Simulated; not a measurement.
# Ti3O: further runs on the relaxed cell

The task, for Ti3O: compare with the cell as listed and measure the bulk modulus from energies at several volumes.

Computed with an electronic-structure code (DFT r2SCAN, scalar-relativistic, plane waves, PAW, unless a step's input says otherwise).

## (1) The system as given

Symmetry: P-31c, No. 163, trigonal system. Conventional cell: a = 5.133 Å, b = 5.133 Å, c = 9.468 Å, α = 90.00°, β = 90.00°, γ = 120.00°. Around Ti (site symmetry 1) lie 2 O at 2.11 Å. O (site symmetry 32) is surrounded by 6 Ti at 2.11 Å.

Structure file:

```xyz
16
Lattice="5.1329 0.0000 0.0000 -2.5664 4.4452 0.0000 0.0000 0.0000 9.4684" Properties=species:S:1:pos:R:3 pbc="T T T"
Ti   -0.8694    4.4743    1.1116
Ti   -0.8737    1.4551    1.1116
Ti    1.7431    2.9610    1.1116
Ti   -1.7431    2.9610    3.6225
Ti    0.8694    4.4743    3.6225
Ti    0.8737    1.4551    3.6225
Ti    3.4358   -0.0291    8.3567
Ti    3.4402    2.9901    8.3567
Ti    0.8233    1.4842    8.3567
Ti    4.3096    1.4842    5.8458
Ti    1.6970   -0.0291    5.8458
Ti    1.6927    2.9901    5.8458
O     2.5664    1.4817    2.3671
O     0.0000    2.9635    7.1013
O     0.0000    0.0000    2.3671
O     0.0000    0.0000    7.1013
```

It is the result of an earlier relaxation at this level (volume 13.50 Å³/atom; gap on the mesh: none (metal)).

## (2) Back to the database's cell

File input.yaml:

```yaml
crystal:
  lattice:
    - [5.15, 0.0, 0.0]
    - [-2.575, 4.4600308295, 0.0]
    - [0.0, 0.0, 9.56]
  atoms:
    - { symbol: Ti, position: [0.3331, 0.9999, 0.118] }
    - { symbol: Ti, position: [0.0001, 0.3332, 0.118] }
    - { symbol: Ti, position: [0.6668, 0.6669, 0.118] }
    - { symbol: Ti, position: [0.0001, 0.6669, 0.382] }
    - { symbol: Ti, position: [0.6668, 0.9999, 0.382] }
    - { symbol: Ti, position: [0.3331, 0.3332, 0.382] }
    - { symbol: Ti, position: [0.6669, 0.0001, 0.882] }
    - { symbol: Ti, position: [0.9999, 0.6668, 0.882] }
    - { symbol: Ti, position: [0.3332, 0.3331, 0.882] }
    - { symbol: Ti, position: [0.9999, 0.3331, 0.618] }
    - { symbol: Ti, position: [0.3332, 0.0001, 0.618] }
    - { symbol: Ti, position: [0.6669, 0.6668, 0.618] }
    - { symbol: O, position: [0.6666666667, 0.3333333333, 0.25] }
    - { symbol: O, position: [0.3333333333, 0.6666666667, 0.75] }
    - { symbol: O, position: [0.0, 0.0, 0.25] }
    - { symbol: O, position: [0.0, 0.0, 0.75] }
basis:
  ecutwfc: 500
kpoints:
  mp_grid: { grid: [12, 12, 4] }
hamiltonian:
  xc: r2scan
scf:
  occupations: { method: gaussian, width: 0.1 }
output:
  forces: true
  stress: true
  eigenvalues: true
  populations: true
```

Command:

```bash
$ dft run input.yaml --threads 4 --pin off --max-ram 10240MiB --backend cpu --events-out ev --progress --plain --runs-dir out
```

The log of the run:

```text
Warning: RAYON_NUM_THREADS=4 ignored (pool sized by the plan → 4); use --threads N
Engine: dft, x86_64-unknown-linux-gnu
Pseudopotentials: kind: paw
Pseudopotential: Ti, paw, valence charge 12, recommended cutoff 500 eV (meta_gga), Ti.paw
Pseudopotential: O, paw, valence charge 6, recommended cutoff 500 eV (meta_gga), O.paw
Functional definition: r2SCAN
  parameter k0 = 0.174
  parameter k1 = 0.065
  parameter a1 = 4.9479
  exchange = r2scan_x(k0 = k0, k1 = k1, a1 = a1)
  correlation = r2scan_c
Crystal: 16 atoms, lattice volume = 219.585 Å³
Basis set: ecut = 500 eV, 5591 PW (Γ), exchange–correlation on 160×160×288 points (64 copies of the dense FFT grid, shifted against one another)
Bands: 101, of which v1, the nominal top of the filled ones, is band 84 counted from 1 (83 counted from 0)
Symmetry: 12 space group operations
Space group: P-31c (ITA 163), of the structure as read, at distance tolerance 6.0e-5 Å
k-points: 69 of 576
Non-local potential: Ti, projectors of the file, l = 0: 3, l = 1: 2, l = 2: 3, l = 3: 1
Non-local potential: O, projectors of the file, l = 0: 2, l = 1: 2, l = 2: 1
PAW form: soft (Blöchl's): semilocal exchange-correlation on the pseudo side does not see the compensation charge
PAW frozen core: Ti, regenerated for the run's functional (the file was generated under x = pbe(κ = 0.804, μ = 0.2195149727645171), c = pbe(β = 0.06672455060314922))
PAW frozen core: O, regenerated for the run's functional (the file was generated under x = pbe(κ = 0.804, μ = 0.2195149727645171), c = pbe(β = 0.06672455060314922))
PAW one-centre angular grid: Ti, 590 points (default); XC on 160 Gauss nodes
PAW one-centre angular grid: O, 302 points (default); XC on 160 Gauss nodes
Initial density: superposition of atomic densities (neutral atoms: chi_scale 0, normalization atom), corrected by the library's trained network
Initial wavefunctions: pseudopotential atomic-orbital guess
Functional: x = r2scan, c = r2scan; τ floored in thin density (d = 2e-4 eV/Å³)
SCF iter   1: F=—  HF=-32340.406512 eV  |F-HF|=—  |Δ(HF+E_count)|=         —  Δρ=1.93e-2  dr2=8.16e-1  dr2_τ=4.63e-1  ethr=1.77e-3  ⟨swp⟩=6.9  Hψ=28369  notcnv=0
preconditioner: auto → Kerker (q_TF=auto, 2.609 Å⁻¹)  [metal: Δε(μ)=0.002 eV  Ē_g=5.043 eV  σ=0.100 eV  W_gap=0.01  n_scr=66 (ndim 8)  ℏωp=20.0 eV  f_vac=0.000  D(μ)=8.75/eV (n_scr^D=68)]
SCF iter   2: F=—  HF=-32340.851411 eV  |F-HF|=—  |Δ(HF+E_count)|=   4.45e-1  Δρ=6.90e-3  dr2=9.52e-2  dr2_τ=1.21e-2  ethr=4.85e-4  ⟨swp⟩=3.0  Hψ=14288  notcnv=0  defer=544
SCF iter   3: F=—  HF=-32340.851811 eV  |F-HF|=—  |Δ(HF+E_count)|=   4.00e-4  Δρ=3.28e-3  dr2=1.85e-2  dr2_τ=1.40e-3  ethr=5.67e-5  ⟨swp⟩=2.0  Hψ=8647  notcnv=0  defer=544
SCF iter   4: F=—  HF=-32340.856285 eV  |F-HF|=—  |Δ(HF+E_count)|=   4.47e-3  Δρ=9.03e-4  dr2=2.05e-3  dr2_τ=1.15e-4  ethr=1.10e-5  ⟨swp⟩=2.0  Hψ=8896  notcnv=0  defer=544
SCF iter   5: F=—  HF=-32340.856195 eV  |F-HF|=—  |Δ(HF+E_count)|=   9.01e-5  Δρ=4.49e-4  dr2=5.12e-4  dr2_τ=5.99e-5  ethr=1.22e-6  ⟨swp⟩=2.0  Hψ=8909  notcnv=0  defer=544
SCF iter   6: F=—  HF=-32340.856125 eV  |F-HF|=—  |Δ(HF+E_count)|=   6.96e-5  Δρ=1.40e-4  dr2=6.05e-5  dr2_τ=1.66e-6  ethr=3.05e-7  ⟨swp⟩=2.0  Hψ=8828  notcnv=0  defer=544
SCF iter   7: F=—  HF=-32340.856302 eV  |F-HF|=—  |Δ(HF+E_count)|=   1.77e-4  Δρ=3.96e-5  dr2=2.98e-6  dr2_τ=3.54e-7  ethr=3.60e-8  ⟨swp⟩=2.0  Hψ=9438  notcnv=0  defer=544
SCF iter   8: F=—  HF=-32340.856302 eV  |F-HF|=—  |Δ(HF+E_count)|=   1.09e-8  Δρ=2.00e-5  dr2=6.55e-7  dr2_τ=1.16e-7  ethr=1.77e-9  ⟨swp⟩=2.0  Hψ=8937  notcnv=0  defer=544
SCF iter   9: F=-32340.856302 eV  HF=-32340.856302 eV  |F-HF|=2.55e-11  |Δ(HF+E_count)|=   4.45e-8  Δρ=3.85e-6  dr2=3.16e-8  dr2_τ=2.08e-9  ethr=5.95e-11  ⟨swp⟩=11.0  Hψ=28713  notcnv=0
SCF 1 converged in 9 iterations: F = -32340.856302 eV  dr2 = 3.16e-8
SCF converged after 9 iterations
Free energy (F): -32340.856302 eV
Harris-Foulkes:  -32340.856302 eV  (|F-HF|=2.55e-11)
Internal energy: -32340.811053 eV  (E = F + TS)
E sigma→0 (E₀):  -32340.833678 eV
Entropy (-TS):   -0.045249 eV (-2.828 meV/atom)
Fermi energy:    14.273660 eV
--- Per-component energies (eV) ---
  E_band       = -1928.031283
  E_kinetic    = 3981.670063
  E_local      = -10612.807156  (includes V_loc(G=0)·N_el)
  E_nonlocal   = 272.151846
  E_hartree    = 4311.394086
  E_xc         = -1414.501995
  E_vxc        = -2023.120358  (∫ρ·V_xc dr)
  E_paw        = -13318.317021  (= ΣΔE_a)
  E_vpaw       = -2304.478056  (= ΣTr[D̂ρ^β])
  E_aug_tail   = 0.005107  (compensation charges beyond the density's cutoff)
  E_vtau       = 135.767188  (kinetic-family band-sum trace: ∫τ·v_τ [+ j·A + Jᵃ·Aᵃ] dr)
  E_ewald      = -15557.236733
  E_core_change = -3.169249  (= ΣΔE_core)
  E_smearing   = -0.045249  (= −TS)
  E_closure    = -0.000000  (closes the sum)
  Σ components = -32340.856302   (vs F -32340.856302, Δ=0.00e0)
--- Forces (eV/Å), atoms counted from 1 ---
  atom   1  Ti    -0.20150236     0.44898111    -0.03808690
  atom   2  Ti    -0.28807787    -0.39899672    -0.03808690
  atom   3  Ti     0.48958023    -0.04998439    -0.03808690
  atom   4  Ti    -0.48958023    -0.04998439     0.03808690
  atom   5  Ti     0.20150236     0.44898111     0.03808690
  atom   6  Ti     0.28807787    -0.39899672     0.03808690
  atom   7  Ti     0.20150236    -0.44898111     0.03808690
  atom   8  Ti     0.28807787     0.39899672     0.03808690
  atom   9  Ti    -0.48958023     0.04998439     0.03808690
  atom  10  Ti     0.48958023     0.04998439    -0.03808690
  atom  11  Ti    -0.20150236    -0.44898111    -0.03808690
  atom  12  Ti    -0.28807787     0.39899672    -0.03808690
  atom  13  O     -0.00000000    -0.00000000     0.00000000
  atom  14  O     -0.00000000     0.00000000    -0.00000000
  atom  15  O     -0.00000000    -0.00000000    -0.00000000
  atom  16  O      0.00000000     0.00000000     0.00000000
  max |Σ_I F_I| component: 1.12e-16 eV/Å
--- Stress (GPa, compression-positive) ---
       -3.071284      -0.000000       0.000000
       -0.000000      -3.071284       0.000000
        0.000000      -0.000000      -4.254506
  P = ⅓ Tr σ = -3.4657 GPa (-34.657 kbar)
--- Band table (eV; the first three rows and the last of 69) ---
  k-point 0: bands = ["-45.1965", "-45.1571", "-45.1142", "-45.0741", "-45.0611", "-45.0611", "-45.0607", "-45.0607", "-45.0602", "-45.0602", "-45.0599", "-45.0599", "-20.8026", "-20.5855", "-20.5855", "-20.5821", "-20.5688", "-20.5304", "-20.5304", "-20.5056", "-20.4854", "-20.4433", "-20.4433", "-20.4297", "-20.4194", "-20.4019", "-20.4019", "-20.3394", "-20.3130", "-20.3130", "-20.3123", "-20.2883", "-20.2668", "-20.2668", "-20.2489", "-20.1825", "-20.1825", "-20.1593", "-20.1593", "-20.0891", "-20.0891", "-20.0789", "-20.0789", "-20.0523", "-20.0466", "-20.0466", "-20.0279", "-20.0279", "-7.8312", "-7.7941", "-7.5228", "-7.5186", "6.2922", "6.5716", "6.5716", "6.6026", "6.6026", "6.6601", "7.2464", "7.2860", "7.4336", "7.4336", "7.4495", "7.4495", "9.2488", "11.2549", "11.3726", "12.5857", "12.5978", "12.6769", "12.8639", "12.8639", "13.0085", "13.0085", "13.0268", "13.2849", "13.4304", "13.5036", "13.5036", "13.5376", "13.5376", "13.5813", "14.1110", "14.1110", "14.3525", "14.3525", "14.7779", "14.7779", "14.8861", "14.9387", "15.2100", "15.2100", "15.7355", "15.7355", "15.7736", "15.7736", "15.9300", "15.9300", "16.0434", "16.0452", "16.1313"]
  k-point 1: bands = ["-45.1925", "-45.1662", "-45.1049", "-45.0783", "-45.0611", "-45.0611", "-45.0608", "-45.0608", "-45.0602", "-45.0602", "-45.0599", "-45.0599", "-20.7792", "-20.6220", "-20.5745", "-20.5727", "-20.5727", "-20.5408", "-20.5223", "-20.5223", "-20.4715", "-20.4715", "-20.4521", "-20.4357", "-20.4274", "-20.4274", "-20.4117", "-20.3240", "-20.3204", "-20.2844", "-20.2844", "-20.2710", "-20.2391", "-20.2391", "-20.2262", "-20.1944", "-20.1944", "-20.1661", "-20.1661", "-20.0904", "-20.0904", "-20.0834", "-20.0834", "-20.0771", "-20.0432", "-20.0432", "-20.0303", "-20.0303", "-7.8258", "-7.7995", "-7.5222", "-7.5193", "6.3368", "6.5762", "6.5762", "6.5939", "6.5982", "6.5982", "7.2519", "7.2799", "7.4356", "7.4356", "7.4468", "7.4468", "9.4347", "10.5854", "11.9897", "12.5711", "12.6425", "12.7125", "12.9206", "12.9206", "12.9652", "13.0492", "13.0492", "13.1402", "13.3893", "13.3893", "13.4440", "13.4464", "13.4464", "13.5521", "14.2047", "14.2047", "14.3580", "14.3580", "14.8355", "14.8355", "14.8974", "14.9407", "15.1542", "15.1542", "15.6818", "15.6818", "15.8991", "15.8991", "16.0700", "16.0700", "16.1048", "16.1048", "16.1383"]
  k-point 2: bands = ["-45.1813", "-45.1813", "-45.0896", "-45.0896", "-45.0609", "-45.0609", "-45.0609", "-45.0609", "-45.0600", "-45.0600", "-45.0600", "-45.0600", "-20.7136", "-20.7136", "-20.5564", "-20.5564", "-20.5390", "-20.5390", "-20.5390", "-20.5390", "-20.4706", "-20.4706", "-20.4706", "-20.4706", "-20.4555", "-20.4555", "-20.3578", "-20.3578", "-20.2899", "-20.2899", "-20.2364", "-20.2364", "-20.2364", "-20.2364", "-20.1905", "-20.1905", "-20.1905", "-20.1905", "-20.1441", "-20.1441", "-20.0898", "-20.0898", "-20.0898", "-20.0898", "-20.0363", "-20.0363", "-20.0363", "-20.0363", "-7.8126", "-7.8126", "-7.5207", "-7.5207", "6.4550", "6.4550", "6.5873", "6.5873", "6.5873", "6.5873", "7.2656", "7.2656", "7.4410", "7.4410", "7.4410", "7.4410", "9.9225", "9.9225", "12.4406", "12.4406", "12.7968", "12.7968", "12.8599", "12.8599", "13.0519", "13.0519", "13.0519", "13.0519", "13.3067", "13.3067", "13.3067", "13.3067", "13.4875", "13.4875", "14.3204", "14.3204", "14.3204", "14.3204", "14.9252", "14.9252", "14.9856", "14.9856", "14.9856", "14.9856", "15.9155", "15.9155", "15.9155", "15.9155", "16.0049", "16.0049", "16.0049", "16.0049", "16.3382"]
  k-point 68: bands = ["-45.1191", "-45.1178", "-45.1178", "-45.1043", "-45.1029", "-45.1029", "-45.0683", "-45.0676", "-45.0676", "-45.0534", "-45.0527", "-45.0527", "-20.7006", "-20.6313", "-20.6313", "-20.5877", "-20.5877", "-20.5492", "-20.5278", "-20.5278", "-20.5216", "-20.4911", "-20.4625", "-20.4216", "-20.4216", "-20.3489", "-20.3489", "-20.2843", "-20.2843", "-20.2818", "-20.2468", "-20.2308", "-20.2308", "-20.2045", "-20.2037", "-20.2037", "-20.1683", "-20.1683", "-20.1431", "-20.1431", "-20.1373", "-20.1075", "-20.1062", "-20.1062", "-20.0810", "-20.0682", "-20.0682", "-20.0641", "-7.6684", "-7.6540", "-7.6514", "-7.6514", "6.1831", "6.1831", "6.8571", "6.9190", "6.9190", "6.9745", "7.0092", "7.0377", "7.0377", "7.0566", "7.7601", "7.7601", "11.3591", "11.3591", "11.8929", "11.8929", "11.9046", "11.9670", "12.4299", "12.4299", "12.5915", "12.5915", "12.6433", "13.2272", "13.2272", "13.2657", "13.5377", "13.5853", "13.5853", "13.7178", "13.7227", "13.7227", "14.1192", "14.4002", "14.4002", "15.2167", "15.2167", "15.2985", "15.4568", "15.4742", "15.4742", "15.5641", "15.7575", "15.7575", "16.0724", "16.2061", "16.2061", "16.3780", "16.5996"]
--- Löwdin populations: 16 sites ---
  site symbol       q [e]
     0     Ti     11.6047
     1     Ti     11.6047
     2     Ti     11.6047
     3     Ti     11.6047
     4     Ti     11.6047
     5     Ti     11.6047
     6     Ti     11.6047
     7     Ti     11.6047
     8     Ti     11.6047
     9     Ti     11.6047
    10     Ti     11.6047
    11     Ti     11.6047
    12      O      6.7443
    13      O      6.7443
    14      O      6.7447
    15      O      6.7447
  spilling = 0.010513 (of n_electrons = 168.000000)
```

It took 1.8 min on 4 threads of Intel Xeon at 2.50GHz (Skylake/Cascade Lake), shared host; peak memory 2.3 GiB.

Per atom:

```tsv
atom	Löwdin electrons
Ti1	11.60
Ti2	11.60
Ti3	11.60
Ti4	11.60
Ti5	11.60
Ti6	11.60
Ti7	11.60
Ti8	11.60
Ti9	11.60
Ti10	11.60
Ti11	11.60
Ti12	11.60
O13	6.74
O14	6.74
O15	6.74
O16	6.74
```

The Löwdin counts miss 1.77 of the 168 electrons, which the atomic orbitals do not span, so they are no charges.

## (3) Atoms relaxed in the listed cell

input.yaml: that of step 2 with these lines changed.

```diff
@@ -34,2 +34,5 @@
   eigenvalues: true
-  populations: true
+relax:
+  adjacent_minimum: "off"
+  f_tol: 0.01
+  max_steps: 40
```

Command:

```bash
$ dft run input.yaml --threads 4 --pin off --max-ram 10240MiB --backend cpu --events-out ev --progress --plain --runs-dir out
```

The log of the run, shortened:

```text
Warning: output.stress: scf.convergence.dr2_threshold = 1e-7 eV (the SCF's general default) is looser than the 1.6e-9 eV advised for a printed stress (1e-10 eV for each atom of the cell: 16). What an SCF threshold leaves in a stress goes as its square root, and in the free energy as the [...]
Warning: RAYON_NUM_THREADS=4 ignored (pool sized by the plan → 4); use --threads N
[...]
[... 3 set-up lines as earlier in the session ...]
[...]
    - { symbol: Ti, position: [1.0071602711450203, 0.33392807275410824, 0.617381201575144] }
    - { symbol: Ti, position: [0.32676780160908786, -0.00716027114502043, 0.617381201575144] }
    - { symbol: Ti, position: [0.6660719272458919, 0.6732321983909123, 0.617381201575144] }
    - { symbol: O, position: [0.6666666666666667, 0.33333333333333337, 0.25000000000000006] }
    - { symbol: O, position: [0.33333333333333337, 0.6666666666666669, 0.7500000000000001] }
    - { symbol: O, position: [-8.461698101769875e-20, -6.0773244285413005e-21, 0.25000000000000006] }
    - { symbol: O, position: [-8.461698101769915e-20, -6.077324428541659e-21, 0.7500000000000001] }
```

Wall time 7.1 min (4 threads of Intel Xeon at 2.50GHz (Skylake/Cascade Lake), shared host); peak memory 2.3 GiB.

Relaxation path:

```csv
step,energy from step 1 (eV/cell),largest force component (eV/Å)
1,0.0000,0.4895
2,0.0171,0.4442
3,-0.1041,0.0507
4,-0.1055,0.0122
5,-0.1056,0.0001
```

Step 1 is the start. Step 2 was tried and not accepted.

(Part 1 of 4 ends here.)
